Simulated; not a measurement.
# InO₂ (doublet): inputs that go wrong at distance In1–O2 = 4.047 Å

3 inputs are run for InO₂ (doublet) as typed; the log has to tell whether the result can be used and what must change.

The runs use an electronic-structure code, Gaussian basis; the settings change from run to run.

28 further runs of the same task are left out: 8 for a known fault of the program, 2 for a mislabelled method, 14 that didn't finish, 4 set aside as unsound or not needed.

## Step 1: The system

The geometry derives from a PBE0/def2-TZVP stationary point (not a proven minimum). One bond is set to the value named and the two fragments are kept rigid. No spin-orbit coupling is included. Elements past krypton take def2 core potentials.

3 atoms, charge 0, spin multiplicity 2.

Atoms are counted from 1 here; the program's logs count them from 0.

Bond lengths: In1–O3 1.862 Å.

## Step 2: Attempt 1

Contents of in.yaml:

```yaml
crystal:
  periodic: [false, false, false]
  atoms:
    - {symbol: In, position_ang: [0.000000, 0.300000, -3.318782]}
    - {symbol: O, position_ang: [0.000000, 0.000000, -3.318782]}
    - {symbol: O, position_ang: [0.000000, 0.000000, 2.590563]}
basis:
  gaussian: {orbitals: def2-SVP}
magnetization: {spin_polarized: true, initial_magnetization: 1}
correlation: {method: mp2, electrons: outside_noble_gas}
```

The run is started by

```
$ dft run in.yaml --threads 1 --pin off --events-out ev --progress --plain --max-ram 2393MiB
```

Standard output, cut to the lines that bear on the results:

```text
Functional definition: HF
  name "HF"
  cite "Fock, Z. Phys. 61, 126 (1930) doi:10.1007/BF01340294"
  parent pbe
[...]
596 factors; integrals over basis functions are off by at most 1.5e-4 eV
[...]
a density is far from that of the atoms, so the factors are made again for it
674 factors; integrals over basis functions are off by at most 1.3e-4 eV
[...]
mean field -6037.66016199 eV, -221.8799184800 hartree, gradient 8.1e-9 eV, S^2 1.758278; 15 other end points of the search recorded, 0 dependent functions left out
11 core orbitals not correlated: weight in the atoms' cores, before any rotation towards them, 0.808 or more for the frozen orbitals, at most 0.111 for the correlated occupied ones
reference -6037.66016199 eV, -221.8799184800 hartree; 8, 7 occupied and 35, 36 virtual orbitals, 674 factors
second order -4.93269566 eV of doubles, -0.00000000 eV of singles
Total energy: -6042.59285765 eV, -222.0611917019 hartree
```

Run time: 18 s. Hardware: 1 thread of Intel Xeon Platinum 8375C at 2.90GHz, shared host.

What is wrong: The run converged, which proves nothing about the input. One atom lies on top of another. The shortest distance is 0.30 Å, against 1.86 Å in the geometry of step 1. Its energy belongs to another geometry. Fix: restore its position.

## Step 3: Attempt 2

Contents of in.yaml:

```yaml
crystal:
  periodic: [false, false, false]
  atoms:
    - {symbol: In, position_ang: [0.000000, 0.000000, 0.728218]}
    - {symbol: O, position_ang: [0.000000, 0.000000, -3.318782]}
    - {symbol: O, position_ang: [0.000000, 0.000000, 2.590563]}
basis:
  gaussian: {orbitals: def2-SVP, point_charges: [{charge: 1.00, position_ang: [3.544, 0.534, 0.113]}]}
magnetization: {spin_polarized: false, initial_magnetization: 1}
hamiltonian: {pseudopotentials: {relativity: none}}
correlation: {method: mp2, frozen_orbitals: {In: 0}}
output: {forces: true}
```

Launched as before.

Standard output:

```text
Functional definition: HF
  name "HF"
  cite "Fock, Z. Phys. 61, 126 (1930) doi:10.1007/BF01340294"
  parent pbe
  exchange = exact_x
  correlation = 0
Error: "frozen_orbitals" has no count for O
```

It took 0.06 s on 1 thread of Intel Xeon Platinum 8375C at 2.90GHz, shared host.

What is wrong: The run was refused. The frozen-orbital counts are incomplete or too large. Cure: leave frozen_orbitals out, or give each element a count that its core has.

## Step 4: Attempt 3

Contents of in.yaml:

```yaml
crystal:
  periodic: [false, false, false]
  atoms:
    - {symbol: In, position_ang: [0.000000, 0.000000, 0.728218]}
    - {symbol: O, position_ang: [0.000000, 0.000000, -3.318782]}
    - {symbol: O, position_ang: [0.000000, 0.000000, 2.590563]}
basis:
  gaussian: {orbitals: def2-SVP, fitting: {mean_field: def2-universal-jkfit}}
magnetization: {spin_polarized: false, initial_magnetization: 1}
hamiltonian: {xc: {name: PBE}}
correlation: {method: qcisd_t, electrons: outside_noble_gas}
scf: {omitted_lower_state_checks: [cluster_reference]}
output: {forces: true}
```

Launched as before.

Standard output:

```text
Error: YAML parse error: error: line 11 column 23: unknown variant `qcisd_t`, expected one of mp2, rpa, ccsd, ccsd_t, bccd, bccd_t, ccsdt, ccsdt_q, ccsdt_q_b, ccsdtq, fci, sc_nevpt2, fic_nevpt4_sd, fic_mrcisd_q, fic_mrcisd_q_relaxed
  --> <input>:11:23
   |
 9 | magnetization: {spin_polarized: false, initial_magnetization: 1}
10 | hamiltonian: {xc: {name: PBE}}
11 | correlation: {method: qcisd_t, electrons: outside_noble_gas}
   |                       ^ unknown variant `qcisd_t`, expected one of mp2, rpa, ccsd, ccsd_t, bccd, bccd_t, ccsdt, ccsdt_q, ccsdt_q_b, ccsdtq, fci, sc_nevpt2, fic_nevpt4_sd, fic_mrcisd_q, fic_mrcisd_q_relaxed
12 | scf: {omitted_lower_state_checks: [cluster_reference]}
13 | output: {forces: true}
   |
```

Run time: 0.03 s. Hardware: 1 thread of Intel Xeon Platinum 8375C at 2.90GHz, shared host.

**Diagnosis.** The run was refused. The method's name isn't one that the program knows. To mend it, name one from the list in the message.

## Step 5: How the runs ended

```csv
attempt,level,ended,cause,time
1,MP2 on UHF/def2-SVP,converged,one atom lies on top of another,18 s
2,MP2 on ROHF/def2-SVP,refused,the frozen-orbital counts are incomplete or too large,0.06 s
3,'qcisd_t'/def2-SVP,refused,the method's name isn't one that the program knows,0.03 s
```

1 converged, 2 refused. The input that converges on a wrong geometry or spin is the dangerous one: no error points at it, so geometry and ⟨S²⟩ have to be checked.
